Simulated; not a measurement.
**Molecular dynamics of LiGaSi₂O₆**

The input (input.yaml):

```yaml
crystal:
  lattice:
    - [3.018475, 4.35406, 5.005307]
    - [3.018475, -4.35406, 5.005307]
    - [9.70408, 0.0, 0.0]
  atoms:
    - { symbol: Li, position: [0.8932, 0.3568, 0.375] }
    - { symbol: Li, position: [0.6068, 0.1432, 0.125] }
    - { symbol: Ga, position: [0.52437, 0.72563, 0.375] }
    - { symbol: Ga, position: [0.97563, 0.77437, 0.125] }
    - { symbol: Si, position: [0.219615, 0.038175, 0.167045] }
    - { symbol: Si, position: [0.211825, 0.030385, 0.582955] }
    - { symbol: Si, position: [0.280385, 0.461825, 0.332955] }
    - { symbol: Si, position: [0.288175, 0.469615, 0.917045] }
    - { symbol: O, position: [0.15437, 0.98823, 0.04281] }
    - { symbol: O, position: [0.26177, 0.09563, 0.70719] }
    - { symbol: O, position: [0.34563, 0.51177, 0.45719] }
    - { symbol: O, position: [0.23823, 0.40437, 0.79281] }
    - { symbol: O, position: [0.42015, 0.90115, 0.20525] }
    - { symbol: O, position: [0.34885, 0.82985, 0.54475] }
    - { symbol: O, position: [0.07985, 0.59885, 0.29475] }
    - { symbol: O, position: [0.15115, 0.67015, 0.95525] }
    - { symbol: O, position: [0.02295, 0.02295, 0.33262] }
    - { symbol: O, position: [0.22705, 0.22705, 0.41738] }
    - { symbol: O, position: [0.47705, 0.47705, 0.16738] }
    - { symbol: O, position: [0.27295, 0.27295, 0.08262] }
    - { symbol: Li, position: [0.3932, 0.8568, 0.875] }
    - { symbol: Li, position: [0.1068, 0.6432, 0.625] }
    - { symbol: Ga, position: [0.02437, 0.22563, 0.875] }
    - { symbol: Ga, position: [0.47563, 0.27437, 0.625] }
    - { symbol: Si, position: [0.719615, 0.538175, 0.667045] }
    - { symbol: Si, position: [0.711825, 0.530385, 0.082955] }
    - { symbol: Si, position: [0.780385, 0.961825, 0.832955] }
    - { symbol: Si, position: [0.788175, 0.969615, 0.417045] }
    - { symbol: O, position: [0.65437, 0.48823, 0.54281] }
    - { symbol: O, position: [0.76177, 0.59563, 0.20719] }
    - { symbol: O, position: [0.84563, 0.01177, 0.95719] }
    - { symbol: O, position: [0.73823, 0.90437, 0.29281] }
    - { symbol: O, position: [0.92015, 0.40115, 0.70525] }
    - { symbol: O, position: [0.84885, 0.32985, 0.04475] }
    - { symbol: O, position: [0.57985, 0.09885, 0.79475] }
    - { symbol: O, position: [0.65115, 0.17015, 0.45525] }
    - { symbol: O, position: [0.52295, 0.52295, 0.83262] }
    - { symbol: O, position: [0.72705, 0.72705, 0.91738] }
    - { symbol: O, position: [0.97705, 0.97705, 0.66738] }
    - { symbol: O, position: [0.77295, 0.77295, 0.58262] }
basis:
  ecutwfc: 420.0
kpoints:
  mp_grid: { grid: [2, 2, 1] }
hamiltonian:
  xc: pbe
  dispersion: d3bj
scf:
  occupations: { method: fermi_dirac, width: 0.05 }
  lower_state_search: "off"
md:
  timestep: 1.5
  n_steps: 150
  ensemble: nve
  temperature: 3000.0
  initial_velocities: maxwell_boltzmann
  seed: 317531
```

Command:

```bash
$ dft run input.yaml --threads 2 --pin off --max-ram 5120MiB --backend cpu --events-out ev --progress --plain --runs-dir out
```

It starts from an unrelaxed structure (largest force component 0.19 eV/Å).

Output, in part (step lines):

```
md step     0: t =     0.00 fs  T =  3000.0 K  F+E_penalty+E_count = -34701.88239450 eV  E_kin = 15.123420 eV  conserved = -34686.75897462 eV  (8 SCF iters)
[... lines left out ...]
```

The steps, from the saved trajectory:

```json
{"time (fs)": "0.0", "T (K)": "3000", "potential energy less start (eV)": "0.000", "conserved less start (meV/atom)": "0.00"}
{"time (fs)": "7.5", "T (K)": "1873", "potential energy less start (eV)": "5.749", "conserved less start (meV/atom)": "1.64"}
{"time (fs)": "15.0", "T (K)": "1154", "potential energy less start (eV)": "9.362", "conserved less start (meV/atom)": "1.36"}
{"time (fs)": "22.5", "T (K)": "1134", "potential energy less start (eV)": "9.458", "conserved less start (meV/atom)": "1.24"}
{"time (fs)": "30.0", "T (K)": "1460", "potential energy less start (eV)": "7.807", "conserved less start (meV/atom)": "1.13"}
{"time (fs)": "37.5", "T (K)": "1563", "potential energy less start (eV)": "7.277", "conserved less start (meV/atom)": "0.86"}
{"time (fs)": "45.0", "T (K)": "1275", "potential energy less start (eV)": "8.758", "conserved less start (meV/atom)": "1.54"}
{"time (fs)": "52.5", "T (K)": "1544", "potential energy less start (eV)": "7.385", "conserved less start (meV/atom)": "1.13"}
{"time (fs)": "60.0", "T (K)": "1584", "potential energy less start (eV)": "7.178", "conserved less start (meV/atom)": "0.97"}
{"time (fs)": "67.5", "T (K)": "1273", "potential energy less start (eV)": "8.762", "conserved less start (meV/atom)": "1.37"}
{"time (fs)": "75.0", "T (K)": "1299", "potential energy less start (eV)": "8.623", "conserved less start (meV/atom)": "1.21"}
{"time (fs)": "82.5", "T (K)": "1458", "potential energy less start (eV)": "7.817", "conserved less start (meV/atom)": "1.11"}
{"time (fs)": "90.0", "T (K)": "1523", "potential energy less start (eV)": "7.493", "conserved less start (meV/atom)": "1.13"}
{"time (fs)": "97.5", "T (K)": "1630", "potential energy less start (eV)": "6.946", "conserved less start (meV/atom)": "0.95"}
{"time (fs)": "105.0", "T (K)": "1506", "potential energy less start (eV)": "7.572", "conserved less start (meV/atom)": "1.09"}
{"time (fs)": "112.5", "T (K)": "1481", "potential energy less start (eV)": "7.695", "conserved less start (meV/atom)": "1.00"}
{"time (fs)": "120.0", "T (K)": "1433", "potential energy less start (eV)": "7.951", "conserved less start (meV/atom)": "1.35"}
{"time (fs)": "127.5", "T (K)": "1564", "potential energy less start (eV)": "7.286", "conserved less start (meV/atom)": "1.15"}
{"time (fs)": "135.0", "T (K)": "1614", "potential energy less start (eV)": "7.028", "conserved less start (meV/atom)": "1.03"}
{"time (fs)": "142.5", "T (K)": "1373", "potential energy less start (eV)": "8.262", "conserved less start (meV/atom)": "1.49"}
{"time (fs)": "150.0", "T (K)": "1543", "potential energy less start (eV)": "7.381", "conserved less start (meV/atom)": "0.94"}
{"time (fs)": "157.5", "T (K)": "1517", "potential energy less start (eV)": "7.526", "conserved less start (meV/atom)": "1.22"}
{"time (fs)": "165.0", "T (K)": "1406", "potential energy less start (eV)": "8.076", "conserved less start (meV/atom)": "1.04"}
{"time (fs)": "172.5", "T (K)": "1249", "potential energy less start (eV)": "8.881", "conserved less start (meV/atom)": "1.41"}
{"time (fs)": "180.0", "T (K)": "1647", "potential energy less start (eV)": "6.860", "conserved less start (meV/atom)": "0.98"}
{"time (fs)": "187.5", "T (K)": "1671", "potential energy less start (eV)": "6.741", "conserved less start (meV/atom)": "1.00"}
{"time (fs)": "195.0", "T (K)": "1595", "potential energy less start (eV)": "7.129", "conserved less start (meV/atom)": "1.19"}
{"time (fs)": "202.5", "T (K)": "1548", "potential energy less start (eV)": "7.362", "conserved less start (meV/atom)": "1.11"}
{"time (fs)": "210.0", "T (K)": "1350", "potential energy less start (eV)": "8.360", "conserved less start (meV/atom)": "1.11"}
{"time (fs)": "217.5", "T (K)": "1271", "potential energy less start (eV)": "8.766", "conserved less start (meV/atom)": "1.24"}
{"time (fs)": "225.0", "T (K)": "1457", "potential energy less start (eV)": "7.822", "conserved less start (meV/atom)": "1.13"}
```

The run went to its last step. The conserved energy stayed within 1.6 meV per atom of its start (net change 1.1 meV per atom), so there is no drift, though single steps change it by up to 21 meV in the whole system, a sign of fast motions only just resolved. The temperature averaged 0.49 of the 3000 K drawn at the start: a run that starts near a minimum puts about half its kinetic energy into the potential. A run of 0.23 ps of so small a system gives no equilibrium averages. Limits of this set-up: coarse k mesh.

Mean squared displacements from the first frame to the last, about the centre of mass: Li 0.57 Å², Ga 0.03 Å², Si 0.04 Å², O 0.09 Å².

Last frame:

```xyz
40
Lattice="3.0185 4.3541 5.0053 3.0185 -4.3541 5.0053 9.7041 0.0000 0.0000" Properties=species:S:1:pos:R:3
Li 7.326 2.242 5.966
Li 2.728 1.742 4.194
Ga 7.369 -0.916 6.271
Ga 6.376 0.967 8.644
Si 2.524 0.710 1.283
Si 6.297 0.839 1.286
Si 5.222 -0.617 3.846
Si 11.099 -0.710 3.753
O 4.013 -3.769 5.780
O 8.048 0.682 1.690
O 6.930 -0.541 4.225
O 9.543 -0.874 3.282
O 6.040 -2.254 6.588
O 9.025 -2.030 5.871
O 4.835 -2.245 3.226
O 11.964 -2.173 4.360
O 3.635 -0.174 0.236
O 5.065 0.134 2.409
O 4.369 -0.233 5.220
O 2.455 0.131 2.800
Li 12.674 -1.805 6.290
Li 7.490 -2.710 4.275
Ga 9.322 -0.806 1.255
Ga 8.432 0.786 3.558
Si 10.344 0.787 6.421
Si 4.564 0.900 6.380
Si 13.341 -0.764 8.764
Si 9.450 -1.006 8.763
O 8.746 0.599 5.781
O 6.157 1.079 6.797
O 11.909 3.676 4.330
O 7.940 -0.910 8.117
O 10.897 2.298 6.429
O 3.824 2.130 5.664
O 9.779 2.168 3.176
O 6.934 1.984 3.888
O 11.384 0.271 5.153
O 13.345 0.448 7.652
O 12.218 -0.309 9.915
O 10.527 -0.240 7.717
```

Run time: 15 min on 2 threads of Intel(R) Xeon(R) 6975P-C (Granite Rapids), on a shared host, peak memory 1.3 GiB.
